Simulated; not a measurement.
# AlH₉O₃Si₃: one molecule under many settings

Aim: run AlH₉O₃Si₃ under a spread of inputs, and see what each costs and gives.

The runs use an electronic-structure code, Gaussian basis; the settings change from run to run.

## Step 1: The geometry

The structure was relaxed beforehand with PBE0-D4 in a triple-zeta def2 set.

SMILES `[SiH3][O][Al]([O][SiH3])[O][SiH3]`, 16 atoms, charge 0, spin multiplicity 1.

Atoms are counted from 1 here; the program's logs count them from 0.

Bond lengths: Si1–O2 1.624 Å, Si1–H8 1.486 Å, Si1–H9 1.488 Å, Si1–H10 1.487 Å, O2–Al3 1.669 Å, Al3–O4 1.669 Å, Al3–O6 1.668 Å, O4–Si5 1.624 Å, Si5–H11 1.486 Å, Si5–H12 1.487 Å, Si5–H13 1.488 Å, O6–Si7 1.624 Å, Si7–H14 1.486 Å, Si7–H15 1.488 Å, Si7–H16 1.487 Å. Angles: O2–Si1–H8 109.7°, O2–Si1–H9 110.6°, O2–Si1–H10 109.7°, H8–Si1–H9 108.8°, H8–Si1–H10 109.0°, H9–Si1–H10 108.8°, Si1–O2–Al3 167.9°, O2–Al3–O4 120.0°, O2–Al3–O6 120.0°, O4–Al3–O6 120.0°, Al3–O4–Si5 167.0°, O4–Si5–H11 109.7°, O4–Si5–H12 109.7°, O4–Si5–H13 110.7°, H11–Si5–H12 109.0°, H11–Si5–H13 108.8°, H12–Si5–H13 108.8°, Al3–O6–Si7 168.3° and more.

## Step 2: SPW92/aug-cc-pVTZ

Options: atoms shaken by 0.03 Å, relativity set to none, the search for lower states set to light.

File in.yaml:

```yaml
crystal:
  periodic: [false, false, false]
  atoms:
    - {symbol: Si, position_ang: [2.771792, -0.044447, 1.826172]}
    - {symbol: O, position_ang: [1.454235, -0.129167, 0.803492]}
    - {symbol: Al, position_ang: [0.021956, 0.037648, -0.002735]}
    - {symbol: O, position_ang: [-0.105449, -0.352642, -1.582218]}
    - {symbol: Si, position_ang: [0.160624, -0.887711, -3.160590]}
    - {symbol: O, position_ang: [-1.348063, 0.494501, 0.854273]}
    - {symbol: Si, position_ang: [-2.842966, 0.917685, 1.321347]}
    - {symbol: H, position_ang: [3.465131, -1.434799, 1.698725]}
    - {symbol: H, position_ang: [2.258333, 0.092951, 3.175011]}
    - {symbol: H, position_ang: [3.669372, 0.998405, 1.476679]}
    - {symbol: H, position_ang: [-0.788677, -1.979855, -3.478060]}
    - {symbol: H, position_ang: [-0.123573, 0.283455, -4.083917]}
    - {symbol: H, position_ang: [1.514815, -1.335843, -3.337951]}
    - {symbol: H, position_ang: [-3.159991, 0.255359, 2.599579]}
    - {symbol: H, position_ang: [-3.913270, 0.653463, 0.292281]}
    - {symbol: H, position_ang: [-2.878838, 2.381800, 1.642857]}
basis:
  gaussian: {orbitals: aug-cc-pVTZ}
hamiltonian: {xc: {name: SPW92}, pseudopotentials: {relativity: none}}
scf: {lower_state_search: light}
output: {forces: true}
```

Launch:

```sh
> dft run in.yaml --threads 2 --pin off --events-out ev --progress --plain --max-ram 22528MiB --backend cuda --devices 0, --max-vram 18GiB
```

What it wrote (excerpt; [...] marks lines left out):

```text
Functional definition: SPW92
  name "SPW92"
  cite "Dirac, Proc. Camb. Phil. Soc. 26, 376 (1930) doi:10.1017/S0305004100016108"
  cite "Slater, Phys. Rev. 81, 385 (1951) doi:10.1103/PhysRev.81.385"
  cite "Perdew & Wang, Phys. Rev. B 45, 13244 (1992) doi:10.1103/PhysRevB.45.13244"
[...]
2587 factors; their error is unknown
[...]
mean field -36359.50633728 eV, -1336.1872125364 hartree, gradient 1.9e-5 eV, S^2 0.000000; 0 other end points of the search recorded, 0 dependent functions left out
[...]
reference -36359.50645591 eV, -1336.1872168960 hartree; 44, 44 occupied and 501, 501 virtual orbitals, 2587 factors
Total energy: -36359.50645591 eV, -1336.1872168960 hartree
Atom 0 at     2.771792    -0.044447     1.826172 Å, force    -1.380868    -2.512104    -1.076310 eV/Å
Atom 1 at     1.454235    -0.129167     0.803492 Å, force     1.363001     0.319296     0.734922 eV/Å
Atom 2 at     0.021956     0.037648    -0.002735 Å, force    -0.488536     0.158052     1.016073 eV/Å
Atom 3 at    -0.105449    -0.352642    -1.582218 Å, force     0.171896    -0.792062    -2.571246 eV/Å
Atom 4 at     0.160624    -0.887711    -3.160590 Å, force    -1.311420     1.414016     1.269858 eV/Å
Atom 5 at    -1.348063     0.494501     0.854273 Å, force     0.199164    -0.067392    -0.244459 eV/Å
Atom 6 at    -2.842966     0.917685     1.321347 Å, force    -0.174034     0.533491     0.007565 eV/Å
Atom 7 at     3.465131    -1.434799     1.698725 Å, force    -0.212025     0.856588     0.135235 eV/Å
Atom 8 at     2.258333     0.092951     3.175011 Å, force    -0.152776     0.205143     0.878481 eV/Å
Atom 9 at     3.669372     0.998405     1.476679 Å, force     0.901331     1.153748    -0.407394 eV/Å
Atom 10 at    -0.788677    -1.979855    -3.478060 Å, force    -0.143655    -0.223874    -0.006683 eV/Å
Atom 11 at    -0.123573     0.283455    -4.083917 Å, force     0.109984    -0.276724     0.160962 eV/Å
Atom 12 at     1.514815    -1.335843    -3.337951 Å, force     1.072835    -0.356758    -0.090869 eV/Å
Atom 13 at    -3.159991     0.255359     2.599579 Å, force    -0.168037    -0.383504     0.271420 eV/Å
Atom 14 at    -3.913270     0.653463     0.292281 Å, force     0.185822    -0.104446     0.054591 eV/Å
Atom 15 at    -2.878838     2.381800     1.642857 Å, force     0.027318     0.076529    -0.132147 eV/Å
Dipole moment:     0.172859     0.006015    -0.118035 e Å
```

Wall time 6.5 s (1 × H100 (card shared with other runs) with 2 threads of AMD EPYC 7R13, shared host); peak host memory 1.1 GiB.

Largest force 3.062 eV/Å, dipole 1.01 D.

## Step 3: SPW92/x2c-TZVPPall

Set apart from the defaults: charge -1, multiplicity 2, restricted open-shell orbitals, high accuracy.

File in.yaml:

```yaml
crystal:
  periodic: [false, false, false]
  atoms:
    - {symbol: Si, position_ang: [2.713965, -0.092744, 1.811712]}
    - {symbol: O, position_ang: [1.461384, -0.099704, 0.778399]}
    - {symbol: Al, position_ang: [-0.009634, 0.002210, -0.002600]}
    - {symbol: O, position_ang: [-0.125944, -0.397696, -1.618512]}
    - {symbol: Si, position_ang: [0.121702, -0.855037, -3.156932]}
    - {symbol: O, position_ang: [-1.364698, 0.503675, 0.831537]}
    - {symbol: Si, position_ang: [-2.838022, 0.941652, 1.355107]}
    - {symbol: H, position_ang: [3.429654, -1.393673, 1.741958]}
    - {symbol: H, position_ang: [2.242331, 0.121214, 3.206199]}
    - {symbol: H, position_ang: [3.656352, 0.999086, 1.451189]}
    - {symbol: H, position_ang: [-0.793507, -1.974609, -3.501116]}
    - {symbol: H, position_ang: [-0.145545, 0.287924, -4.069130]}
    - {symbol: H, position_ang: [1.525881, -1.306003, -3.351402]}
    - {symbol: H, position_ang: [-3.173673, 0.193038, 2.594642]}
    - {symbol: H, position_ang: [-3.869385, 0.649139, 0.323897]}
    - {symbol: H, position_ang: [-2.853562, 2.398828, 1.649252]}
basis:
  gaussian: {orbitals: x2c-TZVPPall}
total_charge: -1
magnetization: {spin_polarized: false, initial_magnetization: 1}
hamiltonian: {xc: {name: SPW92}}
accuracy: high
output: {forces: true}
```

Launched as before.

What it wrote (excerpt; [...] marks lines left out):

```text
Functional definition: SPW92
  name "SPW92"
  cite "Dirac, Proc. Camb. Phil. Soc. 26, 376 (1930) doi:10.1017/S0305004100016108"
  cite "Slater, Phys. Rev. 81, 385 (1951) doi:10.1103/PhysRev.81.385"
  cite "Perdew & Wang, Phys. Rev. B 45, 13244 (1992) doi:10.1103/PhysRevB.45.13244"
[...]
6739 factors; integrals over basis functions are off by at most 1.9e-7 eV
[...]
mean field -36425.14971023 eV, -1338.5995619977 hartree, gradient 5.0e-8 eV, S^2 0.750000; 2 other end points of the search recorded, 0 dependent functions left out
[...]
reference -36425.14971598 eV, -1338.5995622089 hartree; 45, 44 occupied and 342, 343 virtual orbitals, 6739 factors
Total energy: -36425.14971598 eV, -1338.5995622089 hartree
Relativity: scalar
Atom 0 at     2.713965    -0.092744     1.811712 Å, force    -0.676940     0.011005    -0.480387 eV/Å
[...]
Atom 6 at    -2.838022     0.941652     1.355107 Å, force     0.729613    -0.238975    -0.320574 eV/Å
Atom 7 at     3.429654    -1.393673     1.741958 Å, force     0.218184    -0.186929     0.074620 eV/Å
Atom 8 at     2.242331     0.121214     3.206199 Å, force     0.059950     0.027969     0.289824 eV/Å
Atom 9 at     3.656352     0.999086     1.451189 Å, force     0.248982     0.152339     0.031385 eV/Å
Atom 10 at    -0.793507    -1.974609    -3.501116 Å, force    -0.118620    -0.197658    -0.186102 eV/Å
Atom 11 at    -0.145545     0.287924    -4.069130 Å, force    -0.027079     0.124168    -0.266036 eV/Å
Atom 12 at     1.525881    -1.306003    -3.351402 Å, force     0.212499    -0.106500    -0.178649 eV/Å
Atom 13 at    -3.173673     0.193038     2.594642 Å, force    -0.174926    -0.065484     0.230704 eV/Å
Atom 14 at    -3.869385     0.649139     0.323897 Å, force    -0.284584     0.002376    -0.087271 eV/Å
Atom 15 at    -2.853562     2.398828     1.649252 Å, force    -0.127023     0.246673     0.096514 eV/Å
Dipole moment:     0.000060    -0.001315     0.000931 e Å
```

Wall time 21 s (1 × H100 (card shared with other runs) with 2 threads of AMD EPYC 7R13, shared host); peak host memory 1.6 GiB.

Largest force 1.116 eV/Å.

## Step 4: PBEsol/6-31++G**

Options: a point charge of -1.00 e beside it, D4 dispersion.

in.yaml, as its differences from that of step 3:

```diff
@@ -20,7 +20,3 @@
 basis:
-  gaussian: {orbitals: x2c-TZVPPall}
-total_charge: -1
-magnetization: {spin_polarized: false, initial_magnetization: 1}
-hamiltonian: {xc: {name: SPW92}}
-accuracy: high
-output: {forces: true}
+  gaussian: {orbitals: "6-31++G**", point_charges: [{charge: -1.00, position_ang: [6.872, 0.862, 0.416]}]}
+hamiltonian: {xc: {name: PBEsol}, dispersion: d4}
```

Launch:

```sh
> dft run in.yaml --threads 2 --pin off --events-out ev --progress --plain --max-ram 22528MiB --backend cpu
```

What it wrote:

```text
Functional definition: PBEsol
  name "PBEsol"
  cite "Perdew et al., Phys. Rev. Lett. 100, 136406 (2008) doi:10.1103/PhysRevLett.100.136406"
  cite "Perdew, Burke & Ernzerhof, Phys. Rev. Lett. 77, 3865 (1996) doi:10.1103/PhysRevLett.77.3865"
  parent pbesol
  exchange = pbesol_x
  correlation = pbesol_c
1952 factors; their error is unknown
mean field evaluation 1: about -36399.8013 eV, gradient 1.1e2 eV
mean field evaluation 2: about -36227.3316 eV, gradient 2.7e2 eV
mean field evaluation 4: about -36420.7941 eV, gradient 2.5e1 eV
mean field evaluation 8: about -36421.9969 eV, gradient 3.8e-1 eV
mean field evaluation 16: about -36421.9064 eV, gradient 2.4e-4 eV
mean field -36421.90638773 eV, -1338.4803720941 hartree, gradient 3.6e-5 eV, S^2 0.000000; 0 other end points of the search recorded, 0 dependent functions left out
reference -36421.90652382 eV, -1338.4803770955 hartree; 44, 44 occupied and 159, 159 virtual orbitals, 1952 factors
Total energy: -36422.05363229 eV, -1338.4857832322 hartree
```

Wall time 7 s (2 threads of AMD EPYC 7R13, shared host).

## Step 5: B3LYP/6-31++G**

Options: D4 dispersion, high accuracy.

in.yaml, as its differences from that of step 4:

```diff
@@ -20,3 +20,5 @@
 basis:
-  gaussian: {orbitals: "6-31++G**", point_charges: [{charge: -1.00, position_ang: [6.872, 0.862, 0.416]}]}
-hamiltonian: {xc: {name: PBEsol}, dispersion: d4}
+  gaussian: {orbitals: "6-31++G**"}
+hamiltonian: {xc: {name: B3LYP}, dispersion: d4}
+accuracy: high
+output: {forces: true}
```

Launched as before.

What it wrote (excerpt; [...] marks lines left out):

```text
Functional definition: B3LYP
  name "B3LYP"
  cite "Stephens, Devlin, Chabalowski & Frisch, J. Phys. Chem. 98, 11623 (1994) doi:10.1021/j100096a001"
  cite "Becke, Phys. Rev. A 38, 3098 (1988) doi:10.1103/PhysRevA.38.3098"
  cite "Lee, Yang & Parr, Phys. Rev. B 37, 785 (1988) doi:10.1103/PhysRevB.37.785"
  cite "Vosko, Wilk & Nusair, Can. J. Phys. 58, 1200 (1980) doi:10.1139/p80-159"
[...]
4135 factors; integrals over basis functions are off by at most 9.8e-9 eV
[...]
mean field -36526.04846165 eV, -1342.3075227206 hartree, gradient 1.5e-8 eV, S^2 0.000000; 0 other end points of the search recorded, 0 dependent functions left out
[...]
reference -36526.04852257 eV, -1342.3075249595 hartree; 44, 44 occupied and 159, 159 virtual orbitals, 4135 factors
Total energy: -36526.65860052 eV, -1342.3299449107 hartree
[...]
Atom 6 at    -2.838022     0.941652     1.355107 Å, force    -0.679538     0.213854     0.285487 eV/Å
Atom 7 at     3.429654    -1.393673     1.741958 Å, force     0.000502     0.009175     0.006598 eV/Å
Atom 8 at     2.242331     0.121214     3.206199 Å, force     0.008004    -0.000992    -0.005089 eV/Å
Atom 9 at     3.656352     0.999086     1.451189 Å, force    -0.001039    -0.007117     0.007213 eV/Å
Atom 10 at    -0.793507    -1.974609    -3.501116 Å, force     0.008509     0.004852    -0.004801 eV/Å
Atom 11 at    -0.145545     0.287924    -4.069130 Å, force     0.003687    -0.009896    -0.001309 eV/Å
Atom 12 at     1.525881    -1.306003    -3.351402 Å, force    -0.007720     0.001061    -0.004890 eV/Å
Atom 13 at    -3.173673     0.193038     2.594642 Å, force    -0.005403     0.007065    -0.006679 eV/Å
Atom 14 at    -3.869385     0.649139     0.323897 Å, force     0.001035     0.003647     0.008388 eV/Å
Atom 15 at    -2.853562     2.398828     1.649252 Å, force    -0.006700    -0.007774     0.000499 eV/Å
Dipole moment:     0.001795    -0.001531     0.001799 e Å
```

It took 42 s on 2 threads of AMD EPYC 7R13, shared host; peak memory 1.5 GiB.

Largest force 0.770 eV/Å, dipole 0.01 D.

## Step 6: r2SCAN50/aug-cc-pVTZ

Options: multiplicity 3, D3(BJ) dispersion.

in.yaml, as its differences from that of step 5:

```diff
@@ -20,5 +20,5 @@
 basis:
-  gaussian: {orbitals: "6-31++G**"}
-hamiltonian: {xc: {name: B3LYP}, dispersion: d4}
-accuracy: high
+  gaussian: {orbitals: aug-cc-pVTZ}
+magnetization: {spin_polarized: true, initial_magnetization: 2}
+hamiltonian: {xc: {name: r2SCAN50}, dispersion: d3bj}
 output: {forces: true}
```

Launch:

```sh
> dft run in.yaml --threads 2 --pin off --events-out ev --progress --plain --max-ram 22528MiB --backend cuda --devices 0, --max-vram 18GiB
```

What it wrote:

```text
Warning: the engine holds no damping parameters fitted to this dispersion correction and functional, so the run takes those fitted to r2scan50 beside the three-body term, which d3bj leaves out (hamiltonian.dispersion, under Limitations)
Functional definition: r2SCAN50
  name "r2SCAN50"
  cite "Bursch, Neugebauer, Ehlert & Grimme, J. Chem. Phys. 156, 134105 (2022) doi:10.1063/5.0086040"
  cite "Furness, Kaplan, Ning, Perdew & Sun, J. Phys. Chem. Lett. 11, 8208 (2020) doi:10.1021/acs.jpclett.0c02405"
  cite "Furness, Kaplan, Ning, Perdew & Sun, J. Phys. Chem. Lett. 11, 9248 (2020) doi:10.1021/acs.jpclett.0c03077"
  parent r2scan
  parameter a = 0.5
  parameter k0 = 0.174
  parameter k1 = 0.065
  parameter a1 = 4.9479
  exchange = (1 - a)*r2scan_x(k0 = k0, k1 = k1, a1 = a1) + a*exact_x
  correlation = r2scan_c
2786 factors; their error is unknown
mean field evaluation 1: about -36499.1727 eV, gradient 6.3e1 eV
mean field evaluation 2: about -36478.0014 eV, gradient 9.6e1 eV
mean field evaluation 4: about -36513.4557 eV, gradient 4.1e0 eV
mean field evaluation 8: about -36513.6135 eV, gradient 2.0e-1 eV
mean field evaluation 16: about -36513.9455 eV, gradient 4.1e-2 eV
mean field evaluation 32: about -36514.0990 eV, gradient 2.1e-5 eV
mean field -36514.09896300 eV, -1341.8683867450 hartree, gradient 6.1e-6 eV, S^2 2.017629; 4 other end points of the search recorded, 0 dependent functions left out
the calculation of the forces begins
reference -36514.09899680 eV, -1341.8683879870 hartree; 45, 43 occupied and 500, 502 virtual orbitals, 2786 factors
Total energy: -36514.24481301 eV, -1341.8737466341 hartree
Atom 0 at     2.713965    -0.092744     1.811712 Å, force     3.044956     0.098913     0.734604 eV/Å
Atom 1 at     1.461384    -0.099704     0.778399 Å, force     1.227692    -0.142480     0.958514 eV/Å
Atom 2 at    -0.009634     0.002210    -0.002600 Å, force    -3.603745     0.194231    -2.004542 eV/Å
Atom 3 at    -0.125944    -0.397696    -1.618512 Å, force     0.356919    -0.103249    -0.121744 eV/Å
Atom 4 at     0.121702    -0.855037    -3.156932 Å, force    -0.095529     0.036105     0.025770 eV/Å
Atom 5 at    -1.364698     0.503675     0.831537 Å, force     0.069901     0.025720     0.152911 eV/Å
Atom 6 at    -2.838022     0.941652     1.355107 Å, force     0.053001     0.024445     0.063931 eV/Å
Atom 7 at     3.429654    -1.393673     1.741958 Å, force    -0.363205     0.052980     0.045478 eV/Å
Atom 8 at     2.242331     0.121214     3.206199 Å, force    -0.487209    -0.031979    -0.033513 eV/Å
Atom 9 at     3.656352     0.999086     1.451189 Å, force    -0.361837    -0.128622     0.089929 eV/Å
Atom 10 at    -0.793507    -1.974609    -3.501116 Å, force     0.137302     0.138131     0.024663 eV/Å
Atom 11 at    -0.145545     0.287924    -4.069130 Å, force     0.052127    -0.163471     0.097225 eV/Å
Atom 12 at     1.525881    -1.306003    -3.351402 Å, force    -0.159295     0.049647     0.015300 eV/Å
Atom 13 at    -3.173673     0.193038     2.594642 Å, force     0.016322     0.107677    -0.150284 eV/Å
Atom 14 at    -3.869385     0.649139     0.323897 Å, force     0.139563     0.031001     0.126266 eV/Å
Atom 15 at    -2.853562     2.398828     1.649252 Å, force    -0.026962    -0.189050    -0.024507 eV/Å
Dipole moment:     0.605149    -0.030986     0.440210 e Å
```

It took 22 s on 1 × H100 (card shared with other runs) with 2 threads of AMD EPYC 7R13, shared host; peak host memory 1.5 GiB.

Largest force 4.128 eV/Å, dipole 3.60 D, ⟨S²⟩ 2.018.

## Step 7: wPBEh/aug-cc-pVTZ

Set apart from the defaults: atoms shaken by 0.03 Å, a grid of angular degree 23.

File in.yaml:

```yaml
crystal:
  periodic: [false, false, false]
  atoms:
    - {symbol: Si, position_ang: [2.724386, -0.086150, 1.824418]}
    - {symbol: O, position_ang: [1.406777, -0.143572, 0.784035]}
    - {symbol: Al, position_ang: [-0.044956, 0.020930, 0.031108]}
    - {symbol: O, position_ang: [-0.119951, -0.358824, -1.644872]}
    - {symbol: Si, position_ang: [0.110946, -0.901521, -3.152339]}
    - {symbol: O, position_ang: [-1.343101, 0.487150, 0.846353]}
    - {symbol: Si, position_ang: [-2.886033, 0.966157, 1.337391]}
    - {symbol: H, position_ang: [3.422736, -1.421106, 1.705389]}
    - {symbol: H, position_ang: [2.204418, 0.142951, 3.237090]}
    - {symbol: H, position_ang: [3.687409, 0.998950, 1.475551]}
    - {symbol: H, position_ang: [-0.778288, -1.963938, -3.577463]}
    - {symbol: H, position_ang: [-0.149547, 0.313804, -4.091852]}
    - {symbol: H, position_ang: [1.555548, -1.310023, -3.352428]}
    - {symbol: H, position_ang: [-3.169484, 0.179905, 2.588582]}
    - {symbol: H, position_ang: [-3.869076, 0.662291, 0.310201]}
    - {symbol: H, position_ang: [-2.818196, 2.347736, 1.626797]}
basis:
  gaussian: {orbitals: aug-cc-pVTZ, final_grid: {core_spheres: 8, valence_spheres: 7, degree: 23}}
hamiltonian: {xc: {name: wPBEh}}
```

Launched as before.

What it wrote (excerpt; [...] marks lines left out):

```text
Functional definition: wPBEh
  name "wPBEh"
  cite "Heyd, Scuseria & Ernzerhof, J. Chem. Phys. 118, 8207 (2003) doi:10.1063/1.1564060"
  cite "Krukau, Vydrov, Izmaylov & Scuseria, J. Chem. Phys. 125, 224106 (2006) doi:10.1063/1.2404663"
  cite "Heyd & Scuseria, J. Chem. Phys. 120, 7274 (2004) doi:10.1063/1.1668634"
  cite "Ernzerhof & Perdew, J. Chem. Phys. 109, 3313 (1998) doi:10.1063/1.476928"
  cite "Perdew, Burke & Ernzerhof, Phys. Rev. Lett. 77, 3865 (1996) doi:10.1103/PhysRevLett.77.3865"
  parent pbe
[...]
2650 factors; their error is unknown
223 factors; integrals over basis functions are off by at most 1.6e-6 eV
[...]
mean field -36510.91018389 eV, -1341.7512012743 hartree, gradient 4.1e-5 eV, S^2 0.000000; 0 other end points of the search recorded, 0 dependent functions left out
reference -36510.91030522 eV, -1341.7512057328 hartree; 44, 44 occupied and 501, 501 virtual orbitals, 2650 factors
Total energy: -36510.91030522 eV, -1341.7512057328 hartree
```

Run time: 6 s. Hardware: 1 × H100 (card shared with other runs) with 2 threads of AMD EPYC 7R13, shared host; peak host memory 1.1 GiB.

## Step 8: rPW86-PBE/cc-pVTZ-DK

Options: atoms shaken by 0.15 Å, a grid of angular degree 11, D3(BJ) with three-body dispersion.

File in.yaml:

```yaml
crystal:
  periodic: [false, false, false]
  atoms:
    - {symbol: Si, position_ang: [2.737853, -0.100012, 1.747266]}
    - {symbol: O, position_ang: [1.513139, -0.200942, 1.166096]}
    - {symbol: Al, position_ang: [0.019951, -0.071525, 0.107483]}
    - {symbol: O, position_ang: [-0.179066, -0.404674, -1.823764]}
    - {symbol: Si, position_ang: [0.246241, -1.039363, -3.043580]}
    - {symbol: O, position_ang: [-1.367627, 0.465041, 0.878589]}
    - {symbol: Si, position_ang: [-2.843719, 0.771787, 1.205717]}
    - {symbol: H, position_ang: [3.166508, -1.609124, 1.804897]}
    - {symbol: H, position_ang: [2.257511, 0.147072, 3.115700]}
    - {symbol: H, position_ang: [3.542426, 0.995290, 1.233021]}
    - {symbol: H, position_ang: [-0.690093, -2.346781, -3.675375]}
    - {symbol: H, position_ang: [-0.316322, 0.550894, -3.789558]}
    - {symbol: H, position_ang: [1.784407, -1.090882, -3.392637]}
    - {symbol: H, position_ang: [-3.407897, 0.201117, 2.557211]}
    - {symbol: H, position_ang: [-3.585389, 0.446922, 0.166794]}
    - {symbol: H, position_ang: [-2.754524, 2.187177, 1.880810]}
basis:
  gaussian: {orbitals: cc-pVTZ-DK, final_grid: {core_spheres: 5, valence_spheres: 4, degree: 11}}
hamiltonian: {xc: {name: rPW86-PBE}, dispersion: d3bjatm}
```

Same command.

What it wrote:

```text
Functional definition: rPW86-PBE
  name "rPW86-PBE"
  cite "Murray, Lee & Langreth, J. Chem. Theory Comput. 5, 2754 (2009) doi:10.1021/ct900365q"
  cite "Perdew, Burke & Ernzerhof, Phys. Rev. Lett. 77, 3865 (1996) doi:10.1103/PhysRevLett.77.3865"
  parent pbe
  exchange = rpw86_x
  correlation = pbe_c
2118 factors; their error is unknown
mean field evaluation 1: about -36603.6198 eV, gradient 1.3e2 eV
mean field evaluation 2: about -36451.6487 eV, gradient 2.8e2 eV
mean field evaluation 4: about -36629.1692 eV, gradient 3.3e1 eV
mean field evaluation 8: about -36631.0097 eV, gradient 3.1e-1 eV
mean field evaluation 16: about -36630.9232 eV, gradient 1.4e-3 eV
mean field -36630.92318642 eV, -1346.1615977693 hartree, gradient 2.5e-5 eV, S^2 0.000000; 0 other end points of the search recorded, 0 dependent functions left out
reference -36630.92338951 eV, -1346.1616052329 hartree; 44, 44 occupied and 308, 308 virtual orbitals, 2118 factors
Total energy: -36631.29519897 eV, -1346.1752689785 hartree
Relativity: scalar
```

Wall time 3.6 s (1 × H100 (card shared with other runs) with 2 threads of AMD EPYC 7R13, shared host); peak host memory 0.89 GiB.

(Part 1 of 2 ends here.)
